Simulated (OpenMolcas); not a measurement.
# V³⁺ among point charges: CASSCF and CASPT2 levels and susceptibility, part 2 of 2

Aim: the splitting of the states of V³⁺ in the field of 8 point charges, its lowest levels with spin-orbit coupling and its magnetic susceptibility.

OpenMolcas 26.06; ANO-RCC-VTZP, DKH2, active space 2 electrons in 5 orbitals (3d), orbitals: per spin and parity. Surroundings: 8 point charges of -1.6 e arranged as a cube (Oh), 2.04 Å from the ion. The steps go on from the part before.

## Step 6: CASPT2: IPEA 0.25, imaginary shift 0.1 (closed shells correlated: 3s 3p)

Input file a.inp:

```
>>> COPY JOB001 $Project.JobIph
&CASPT2
Multistate=10 1 2 3 4 5 6 7 8 9 10
NoMult
Frozen=2 3
IPEA=0.25
Imaginary=0.1
MaxIter=60
WThr=0.0 0.3 0.05
PrWF=0.5
NoMix
>>> COPY JOB002 $Project.JobIph
&CASPT2
Multistate=15 1 2 3 4 5 6 7 8 9 10 11 12 13 14 15
NoMult
Frozen=2 3
IPEA=0.25
Imaginary=0.1
MaxIter=60
WThr=0.0 0.3 0.05
PrWF=0.5
NoMix
```

The log of the run:

```text
Orbital specifications:
      -----------------------

      Symmetry species                           1   2
                                                ag  au
      Frozen orbitals                            2   3
      Inactive orbitals                          1   3
      Active orbitals                            5   0
      Secondary orbitals                        22  23
      Deleted orbitals                           0   0
      Number of basis functions                 30  29
Type of calculation                        SS-CASPT2
      Fock operator                              state-specific
      IPEA shift                                 0.25
      Real shift                                 0.00
      Imaginary shift                            0.10
      The input orbitals will be transformed to quasi-canonical
Reference energy:        -956.3655456449
      E2 (Non-variational):      -0.2930148988
      Shift correction:          -0.0000837428
      E2 (Variational):          -0.2930986416
      Total energy:            -956.6586442865
      Residual norm:              0.0000006004
      Reference weight:           0.95766
      Contributions to the CASPT2 correlation energy
      Active & Virtual Only:         -0.0056276984
      One Inactive Excited:          -0.1044588827
      Two Inactive Excited:          -0.1829283177
Reference energy:        -956.3490691583
      E2 (Non-variational):      -0.2960024423
      Shift correction:          -0.0001015620
      E2 (Variational):          -0.2961040043
      Total energy:            -956.6451731626
      Residual norm:              0.0000001176
      Reference weight:           0.95652
      Contributions to the CASPT2 correlation energy
      Active & Virtual Only:         -0.0059779103
      One Inactive Excited:          -0.1064648990
      Two Inactive Excited:          -0.1835596330
::    CASPT2 Root  1     Total energy:   -956.65864429
::    CASPT2 Root  2     Total energy:   -956.64517316
::    CASPT2 Root  3     Total energy:   -956.64627788
::    CASPT2 Root  4     Total energy:   -956.64473892
::    CASPT2 Root  5     Total energy:   -956.63020466
::    CASPT2 Root  6     Total energy:   -956.62999849
::    CASPT2 Root  7     Total energy:   -956.63001858
::    CASPT2 Root  8     Total energy:   -956.57948457
::    CASPT2 Root  9     Total energy:   -956.57891155
::    CASPT2 Root 10     Total energy:   -956.57862774
Orbital specifications:
      -----------------------

      Symmetry species                           1   2
                                                ag  au
      Frozen orbitals                            2   3
      Inactive orbitals                          1   3
      Active orbitals                            5   0
      Secondary orbitals                        22  23
      Deleted orbitals                           0   0
      Number of basis functions                 30  29
Type of calculation                        SS-CASPT2
      Fock operator                              state-specific
      IPEA shift                                 0.25
      Real shift                                 0.00
      Imaginary shift                            0.10
      The input orbitals will be transformed to quasi-canonical
Reference energy:        -956.2966657620
      E2 (Non-variational):      -0.3074570365
      Shift correction:          -0.0001382713
      E2 (Variational):          -0.3075953078
      Total energy:            -956.6042610698
      Residual norm:              0.0000009412
      Reference weight:           0.95267
      Contributions to the CASPT2 correlation energy
      Active & Virtual Only:         -0.0138418835
      One Inactive Excited:          -0.1040058856
      Two Inactive Excited:          -0.1896092674
Reference energy:        -956.2966657578
      E2 (Non-variational):      -0.3075658812
      Shift correction:          -0.0001383191
      E2 (Variational):          -0.3077042003
      Total energy:            -956.6043699581
      Residual norm:              0.0000009404
      Reference weight:           0.95264
      Contributions to the CASPT2 correlation energy
      Active & Virtual Only:         -0.0138418810
      One Inactive Excited:          -0.1040089678
      Two Inactive Excited:          -0.1897150325
::    CASPT2 Root  1     Total energy:   -956.60426107
::    CASPT2 Root  2     Total energy:   -956.60436996
::    CASPT2 Root  3     Total energy:   -956.59239809
::    CASPT2 Root  4     Total energy:   -956.59239917
::    CASPT2 Root  5     Total energy:   -956.59083848
::    CASPT2 Root  6     Total energy:   -956.56871414
::    CASPT2 Root  7     Total energy:   -956.55843942
::    CASPT2 Root  8     Total energy:   -956.55867115
::    CASPT2 Root  9     Total energy:   -956.55865997
::    CASPT2 Root 10     Total energy:   -956.54971171
::    CASPT2 Root 11     Total energy:   -956.54964948
::    CASPT2 Root 12     Total energy:   -956.54846367
::    CASPT2 Root 13     Total energy:   -956.54830588
::    CASPT2 Root 14     Total energy:   -956.54888068
::    CASPT2 Root 15     Total energy:   -956.44495690
```

This run: 2.2 s of run time, 1 thread, shared host.

SS-CASPT2: lowest energy less the reference's lowest, -0.2931 hartree; reference weights 0.939 to 0.958.

Spin-free states, with their symmetry labels:

| state | degeneracy | E (cm-1) | free-ion L (%) |
| --- | --- | --- | --- |
| 3A2 | 1 | 0 | F (100) |
| 3T2 | 3 | 2908 | F (100) |
| 3T1 | 3 | 6270 | F (99) |
| 1E | 2 | 11924 | D (87) |
| 1T2 | 3 | 14653 | D (95) |
| 3T1 | 3 | 17478 | P (99) |
| 1A1 | 1 | 19737 | G (98) |
| 1T1 | 3 | 21959 | G (100) |
| 1E | 2 | 23915 | G (87) |
| 1T2 | 3 | 24163 | G (95) |
| 1A1 | 1 | 46899 | S (98) |

With spin-orbit coupling:

```json
{"E (cm-1)": "0", "Degeneracy": "3", "Label": "T2", "2S+1": "3"}
{"E (cm-1)": "2830", "Degeneracy": "1", "Label": "A2", "2S+1": "3"}
{"E (cm-1)": "2900", "Degeneracy": "3", "Label": "T2", "2S+1": "3"}
{"E (cm-1)": "2950", "Degeneracy": "2", "Label": "E", "2S+1": "3"}
{"E (cm-1)": "2980", "Degeneracy": "3", "Label": "T1", "2S+1": "3"}
{"E (cm-1)": "6160", "Degeneracy": "3", "Label": "T2", "2S+1": "3"}
{"E (cm-1)": "6180", "Degeneracy": "2", "Label": "E", "2S+1": "3"}
{"E (cm-1)": "6470", "Degeneracy": "3", "Label": "T1", "2S+1": "3"}
{"E (cm-1)": "6610", "Degeneracy": "1", "Label": "A1", "2S+1": "3"}
{"E (cm-1)": "11960", "Degeneracy": "2", "Label": "E", "2S+1": "1"}
{"E (cm-1)": "14660", "Degeneracy": "3", "Label": "T2", "2S+1": "1"}
{"E (cm-1)": "17300", "Degeneracy": "1", "Label": "A1", "2S+1": "3"}
{"E (cm-1)": "17410", "Degeneracy": "3", "Label": "T1", "2S+1": "3"}
{"E (cm-1)": "17620", "Degeneracy": "2", "Label": "E", "2S+1": "3"}
{"E (cm-1)": "17650", "Degeneracy": "3", "Label": "T2", "2S+1": "3"}
{"E (cm-1)": "19780", "Degeneracy": "1", "Label": "A1", "2S+1": "1"}
{"E (cm-1)": "22000", "Degeneracy": "3", "Label": "T1", "2S+1": "1"}
{"E (cm-1)": "23950", "Degeneracy": "2", "Label": "E", "2S+1": "1"}
{"E (cm-1)": "24200", "Degeneracy": "3", "Label": "T2", "2S+1": "1"}
{"E (cm-1)": "46940", "Degeneracy": "1", "Label": "A1", "2S+1": "1"}
```

Powder χT (cm³ K/mol): 0.73 at 2 K, 0.73 at 5 K, 0.73 at 10 K, 0.74 at 20 K, 0.76 at 50 K, 0.80 at 100 K, 0.83 at 150 K, 0.87 at 200 K, 0.90 at 250 K, 0.94 at 300 K.

## Step 7: The methods side by side

A. CASSCF
B. SS-CASPT2, IPEA 0.25, imaginary shift 0.1 (closed shells correlated: 3s 3p)

| method | ground state | first state of that spin (cm-1) | first gap with spin-orbit (cm-1) | χT at 300 K |
| --- | --- | --- | --- | --- |
| A | 3A2 | 3T2 3616 | 3536.2 | 0.95 |
| B | 3A2 | 3T2 2908 | 2834.2 | 0.94 |

## Step 8: Outcome

What follows sums up all 2 parts.

| quantity | value |
| --- | --- |
| method | SS-CASPT2, IPEA 0.25, imaginary shift 0.1 (closed shells correlated: 3s 3p) |
| spin-free ground state | 3A2, 1-fold in its orbital part |
| first state of the same spin within the active space | 3T2 at 2910 cm⁻¹ |
| lowest level | 3-fold T2 |
| next level | 2834.2 cm⁻¹ |
| χT at 300 K | 0.94 cm³ K/mol |
| effective moment at 300 K | 2.74 μB |

Cost by method:

| method | time of its own steps | time with the reference |
| --- | --- | --- |
| A. CASSCF | 3.9 s | 3.9 s |
| B. SS-CASPT2, IPEA 0.25, imaginary shift 0.1, +3s 3p | 2.2 s | 6.1 s |

Times are of one thread on a shared host.

What this shows: The spin-free ground state (3A2) comes to 100 % from free-ion F terms and keeps the highest spin of the shell. χT at 300 K is 0.94, against 1.00 cm³ K/mol for the spin alone; near agreement at one temperature doesn't show that the orbital moment is quenched. CASPT2 does not keep the components of a term degenerate, and the means are used. The field of point charges can differ much from that of real complexes. This is an electrostatic model: the charges have no orbitals.

Run times: of two timed runs behind this, the shorter needed 2.2 s of wall time and the longer 3.9 s, on one thread (processor not recorded).
